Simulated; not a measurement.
# BaO: a two-dimensional strain map, part 2 of 2

Aim: for BaO, strain the cell in the xy plane and along z independently.

DFT PBEsol, scalar-relativistic, plane waves, PAW. The steps go on from the part before.

## 15. p = -0.040, q = 0.000

Input file input.yaml:

```yaml
crystal:
  lattice:
    - [3.6658881229, 0.0, 0.0]
    - [-1.8329440615, 3.1747522419, 0.0]
    - [0.0, 0.0, 6.65419919]
  atoms:
    - { symbol: Ba, position: [0.3333333333, 0.6666666667, 0.25] }
    - { symbol: Ba, position: [0.6666666667, 0.3333333333, 0.75] }
    - { symbol: O, position: [0.0, 0.0, 0.5] }
    - { symbol: O, position: [0.0, 0.0, 0.0] }
basis:
  ecutwfc: 420
kpoints:
  mp_grid: { grid: [9, 9, 4] }
hamiltonian:
  xc: pbesol
scf:
  occupations: { method: gaussian, width: 0.05 }
output:
  forces: true
  stress: true
  eigenvalues: true
```

The log of the run, cut to the lines that bear on the results:

```text
[...]
SCF converged after 7 iterations
Free energy (F): -12852.125115 eV
[...]
E sigma→0 (E₀):  -12852.125115 eV
Fermi energy:    10.768637 eV
[...]
--- Forces (eV/Å), atoms counted from 1 ---
  atom   1  Ba    -0.00000000     0.00000000     0.00000000
  atom   2  Ba     0.00000000    -0.00000000     0.00000000
  atom   3  O      0.00000000     0.00000000     0.00000000
  atom   4  O      0.00000000    -0.00000000    -0.00000000
[...]
--- Stress (GPa, compression-positive) ---
        3.380828       0.000000       0.000000
        0.000000       3.380828       0.000000
        0.000000       0.000000      -1.452707
  P = ⅓ Tr σ = 1.7696 GPa (17.696 kbar)
--- Band table (eV; the first three rows and the last of 36) ---
  k-point 0: bands = ["-16.1686", "-15.8899", "-6.4989", "-5.4942", "-0.6095", "-0.3760", "-0.3760", "-0.3124", "-0.3124", "-0.2721", "7.3414", "8.5692", "8.5692", "8.5964", "8.5964", "9.4631", "13.0153", "13.4239", "13.5424", "14.9054"]
[...]
```

Wall time 3.2 s (1 thread of an x86-64 CPU, shared host); peak memory 0.41 GiB.

## 16. Point p = -0.040, q = 0.080

input.yaml: that of step 15 with these lines changed.

```diff
@@ -4,3 +4,3 @@
     - [-1.8329440615, 3.1747522419, 0.0]
-    - [0.0, 0.0, 6.65419919]
+    - [0.0, 0.0, 7.1865351252]
   atoms:
```

The log of the run, cut to the lines that bear on the results:

```text
Warning: RAYON_NUM_THREADS=1 ignored (pool sized by the plan → 1); use --threads N
[...]
Pseudopotentials: kind: paw
Pseudopotential: Ba, paw, valence charge 10, recommended cutoff 420 eV (normal), Ba.paw
Pseudopotential: O, paw, valence charge 6, recommended cutoff 420 eV (normal), O.paw
Functional definition: PBEsol
[...]
Crystal: 4 atoms, lattice volume = 83.639 Å³
Basis set: ecut = 420 eV, 1621 PW (Γ), exchange–correlation on 50×50×100 points (8 copies of the dense FFT grid, shifted against one another)
Bands: 20, of which v1, the nominal top of the filled ones, is band 16 counted from 1 (15 counted from 0)
Symmetry: 24 space group operations
Space group: P63/mmc (ITA 194), of the structure as read, at distance tolerance 4.4e-5 Å
k-points: 36 of 324
[...]
SCF iter   1: F=—  HF=-12851.815771 eV  |F-HF|=—  |Δ(HF+E_count)|=         —  Δρ=1.28e-2  dr2=1.27e-1  ethr=1.77e-3  ⟨swp⟩=7.1  Hψ=4225  notcnv=0
[...]
SCF iter   6: F=-12851.789938 eV  HF=-12851.789938 eV  |F-HF|=5.00e-8  |Δ(HF+E_count)|=   1.14e-6  Δρ=8.32e-6  dr2=5.99e-8  ethr=3.13e-10  ⟨swp⟩=4.6  Hψ=3841  notcnv=0
[...]
SCF converged after 6 iterations
Free energy (F): -12851.789938 eV
[...]
E sigma→0 (E₀):  -12851.789938 eV
Fermi energy:    9.653398 eV
[...]
--- Forces (eV/Å), atoms counted from 1 ---
  atom   1  Ba     0.00000000     0.00000000     0.00000000
  atom   2  Ba    -0.00000000    -0.00000000     0.00000000
  atom   3  O      0.00000000     0.00000000     0.00000000
  atom   4  O      0.00000000    -0.00000000     0.00000000
[...]
--- Stress (GPa, compression-positive) ---
        0.920593      -0.000000       0.000000
        0.000000       0.920593       0.000000
        0.000000       0.000000     -15.454453
  P = ⅓ Tr σ = -4.5378 GPa (-45.378 kbar)
--- Band table (eV; the first three rows and the last of 36) ---
  k-point 0: bands = ["-17.3824", "-17.2382", "-7.1199", "-6.3175", "-2.0280", "-1.6462", "-1.6462", "-1.6166", "-1.6166", "-1.4762", "6.6306", "7.9740", "7.9740", "8.0207", "8.0207", "8.4492", "11.4016", "12.2586", "12.5124", "13.6912"]
[...]
```

It took 3.4 s on 1 thread of an x86-64 CPU, shared host; peak memory 0.42 GiB.

## 17. p = 0.000, q = -0.040

input.yaml: that of step 16 with these lines changed.

```diff
@@ -2,5 +2,5 @@
   lattice:
-    - [3.6658881229, 0.0, 0.0]
-    - [-1.8329440615, 3.1747522419, 0.0]
-    - [0.0, 0.0, 7.1865351252]
+    - [3.8186334614, 0.0, 0.0]
+    - [-1.9093167307, 3.3070335853, 0.0]
+    - [0.0, 0.0, 6.3880312224]
   atoms:
```

The log of the run, cut to the lines that bear on the results:

```text
[...]
SCF converged after 7 iterations
Free energy (F): -12852.127737 eV
[...]
E sigma→0 (E₀):  -12852.127737 eV
Fermi energy:    10.360523 eV
[...]
--- Forces (eV/Å), atoms counted from 1 ---
  atom   1  Ba    -0.00000000     0.00000000     0.00000000
  atom   2  Ba    -0.00000000    -0.00000000     0.00000000
  atom   3  O      0.00000000    -0.00000000     0.00000000
  atom   4  O      0.00000000     0.00000000     0.00000000
[...]
--- Stress (GPa, compression-positive) ---
       -2.584381       0.000000       0.000000
        0.000000      -2.584381       0.000000
        0.000000       0.000000       2.398960
  P = ⅓ Tr σ = -0.9233 GPa (-9.233 kbar)
--- Band table (eV; the first three rows and the last of 36) ---
  k-point 0: bands = ["-16.6651", "-16.3607", "-6.7424", "-5.9361", "-1.1489", "-1.1444", "-1.1444", "-1.0567", "-1.0282", "-1.0282", "6.8274", "7.9664", "7.9664", "8.0499", "8.0499", "9.1602", "12.2265", "12.8246", "13.5524", "14.3601"]
[...]
```

It took 3.3 s on 1 thread of an x86-64 CPU, shared host; peak memory 0.41 GiB.

## 18. p = 0.000, q = 0.040

input.yaml: that of step 17 with these lines changed.

```diff
@@ -4,3 +4,3 @@
     - [-1.9093167307, 3.3070335853, 0.0]
-    - [0.0, 0.0, 6.3880312224]
+    - [0.0, 0.0, 6.9203671576]
   atoms:
```

The log of the run, cut to the lines that bear on the results:

```text
Warning: RAYON_NUM_THREADS=1 ignored (pool sized by the plan → 1); use --threads N
[...]
Pseudopotentials: kind: paw
Pseudopotential: Ba, paw, valence charge 10, recommended cutoff 420 eV (normal), Ba.paw
Pseudopotential: O, paw, valence charge 6, recommended cutoff 420 eV (normal), O.paw
Functional definition: PBEsol
[...]
Crystal: 4 atoms, lattice volume = 87.393 Å³
Basis set: ecut = 420 eV, 1703 PW (Γ), exchange–correlation on 54×54×96 points (8 copies of the dense FFT grid, shifted against one another)
Bands: 20, of which v1, the nominal top of the filled ones, is band 16 counted from 1 (15 counted from 0)
Symmetry: 24 space group operations
Space group: P63/mmc (ITA 194), of the structure as read, at distance tolerance 4.4e-5 Å
k-points: 36 of 324
[...]
SCF iter   1: F=—  HF=-12851.993620 eV  |F-HF|=—  |Δ(HF+E_count)|=         —  Δρ=1.29e-2  dr2=1.39e-1  ethr=1.77e-3  ⟨swp⟩=6.7  Hψ=4149  notcnv=0
[...]
SCF iter   6: F=-12851.965625 eV  HF=-12851.965625 eV  |F-HF|=4.78e-8  |Δ(HF+E_count)|=   9.75e-7  Δρ=8.90e-6  dr2=7.76e-8  ethr=3.13e-10  ⟨swp⟩=4.5  Hψ=3809  notcnv=0
[...]
SCF converged after 6 iterations
Free energy (F): -12851.965625 eV
[...]
E sigma→0 (E₀):  -12851.965625 eV
Fermi energy:    9.283539 eV
[...]
--- Forces (eV/Å), atoms counted from 1 ---
  atom   1  Ba     0.00000000     0.00000000     0.00000000
  atom   2  Ba    -0.00000000    -0.00000000     0.00000000
  atom   3  O     -0.00000000    -0.00000000    -0.00000000
  atom   4  O     -0.00000000    -0.00000000     0.00000000
[...]
--- Stress (GPa, compression-positive) ---
       -4.262795       0.000000       0.000000
        0.000000      -4.262795       0.000000
        0.000000       0.000000      -9.779642
  P = ⅓ Tr σ = -6.1017 GPa (-61.017 kbar)
--- Band table (eV; the first three rows and the last of 36) ---
  k-point 0: bands = ["-17.8173", "-17.6560", "-7.4519", "-6.7868", "-2.4438", "-2.3364", "-2.3364", "-2.2799", "-2.2799", "-2.2425", "6.1169", "7.3204", "7.3204", "7.3930", "7.3930", "8.0432", "10.9446", "11.8152", "12.0380", "13.1992"]
[...]
```

Wall time 3.4 s (1 thread of an x86-64 CPU, shared host); peak memory 0.42 GiB.

## 19. p = 0.040, q = -0.080

input.yaml: that of step 18 with these lines changed.

```diff
@@ -2,5 +2,5 @@
   lattice:
-    - [3.8186334614, 0.0, 0.0]
-    - [-1.9093167307, 3.3070335853, 0.0]
-    - [0.0, 0.0, 6.9203671576]
+    - [3.9713787998, 0.0, 0.0]
+    - [-1.9856893999, 3.4393149287, 0.0]
+    - [0.0, 0.0, 6.1218632548]
   atoms:
```

The log of the run, cut to the lines that bear on the results:

```text
[...]
SCF converged after 6 iterations
Free energy (F): -12851.823895 eV
[...]
E sigma→0 (E₀):  -12851.823895 eV
Fermi energy:    10.083098 eV
[...]
--- Forces (eV/Å), atoms counted from 1 ---
  atom   1  Ba     0.00000000    -0.00000000     0.00000000
  atom   2  Ba    -0.00000000     0.00000000     0.00000000
  atom   3  O      0.00000000    -0.00000000     0.00000000
  atom   4  O      0.00000000    -0.00000000     0.00000000
[...]
--- Stress (GPa, compression-positive) ---
       -7.829614       0.000000      -0.000000
        0.000000      -7.829614      -0.000000
       -0.000000      -0.000000       5.973842
  P = ⅓ Tr σ = -3.2285 GPa (-32.285 kbar)
--- Band table (eV; the first three rows and the last of 36) ---
  k-point 0: bands = ["-17.1708", "-16.8411", "-6.8730", "-6.2705", "-1.9581", "-1.8453", "-1.8453", "-1.6587", "-1.6587", "-1.5346", "6.4541", "7.4988", "7.4988", "7.6736", "7.6736", "9.0817", "11.4563", "12.2040", "13.8480", "13.8704"]
[...]
```

Wall time 3.3 s (1 thread of an x86-64 CPU, shared host); peak memory 0.39 GiB.

## 20. At p = 0.040, q = 0.000

input.yaml: that of step 19 with these lines changed.

```diff
@@ -4,3 +4,3 @@
     - [-1.9856893999, 3.4393149287, 0.0]
-    - [0.0, 0.0, 6.1218632548]
+    - [0.0, 0.0, 6.65419919]
   atoms:
```

The log of the run, cut to the lines that bear on the results:

```text
[...]
SCF converged after 6 iterations
Free energy (F): -12851.839506 eV
[...]
E sigma→0 (E₀):  -12851.839506 eV
Fermi energy:    8.990718 eV
[...]
--- Forces (eV/Å), atoms counted from 1 ---
  atom   1  Ba    -0.00000000     0.00000000     0.00000000
  atom   2  Ba     0.00000000    -0.00000000     0.00000000
  atom   3  O     -0.00000000    -0.00000000     0.00000000
  atom   4  O      0.00000000    -0.00000000     0.00000000
[...]
--- Stress (GPa, compression-positive) ---
       -8.684930       0.000000       0.000000
        0.000000      -8.684930       0.000000
        0.000000       0.000000      -4.952613
  P = ⅓ Tr σ = -7.4408 GPa (-74.408 kbar)
--- Band table (eV; the first three rows and the last of 36) ---
  k-point 0: bands = ["-18.2725", "-18.0940", "-7.6806", "-7.1529", "-2.9765", "-2.9676", "-2.9676", "-2.8846", "-2.8733", "-2.8733", "5.7311", "6.7999", "6.7999", "6.9229", "6.9229", "7.8250", "10.2896", "11.3300", "12.0318", "12.7469"]
[...]
```

Run time: 3.4 s. Hardware: 1 thread of an x86-64 CPU, shared host; peak memory 0.39 GiB.

## 21. Results of the scan

Energy above the undisturbed cell in meV/atom; points alike by symmetry are filled in, and a dash was not computed:

```csv
p \ q,-0.080,-0.040,0.000,0.040,0.080
-0.080,195.6,112.1,74.9,81.0,127.3
-0.040,59.7,–,-3.7,–,80.1
0.000,26.1,-4.3,0.0,36.2,101.6
0.040,71.7,–,67.8,–,–
0.080,177.7,–,185.1,–,294.3
```

Pressure in GPa:

| p \ q | -0.080 | -0.040 | 0.000 | 0.040 | 0.080 |
| --- | --- | --- | --- | --- | --- |
| -0.080 | 22.8 | 15.8 | 9.9 | 4.9 | 0.7 |
| -0.040 | 10.8 | – | 1.8 | – | -4.5 |
| 0.000 | 2.4 | -0.9 | -3.8 | -6.1 | -8.0 |
| 0.040 | -3.2 | – | -7.4 | – | – |
| 0.080 | -7.0 | – | -9.8 | – | -11.5 |

Gap on the mesh in eV:

```
 p \ q  -0.080  -0.040  0.000  0.040  0.080
-0.080    2.20    2.24   2.26   2.24   2.16
-0.040    2.33       –   2.43      –   2.36
 0.000    2.27    2.40   2.47   2.48   2.44
 0.040    2.00       –   2.33      –      –
 0.080    1.71       –   1.93      –   1.92
```

## 22. Outcome

The summary covers parts 1 to 2.

| quantity | value |
| --- | --- |
| highest point | 294.3 meV/atom at (p, q) = (0.080, 0.080) |
| lowest point away from the origin | -4.3 meV/atom at (0.000, -0.040) |

Of the points run, the lowest is (0.000, -0.040), 4.3 meV/atom below the undisturbed cell, which was taken as given and not relaxed at this level. At |p| = |q| = 0.080, points where p and q have the same sign cost 244.9 meV/atom on average, those of opposite sign 152.5: stretching in the plane is cheaper with a contraction along z. The gap on the mesh runs from 1.71 to 2.48 eV over the map.
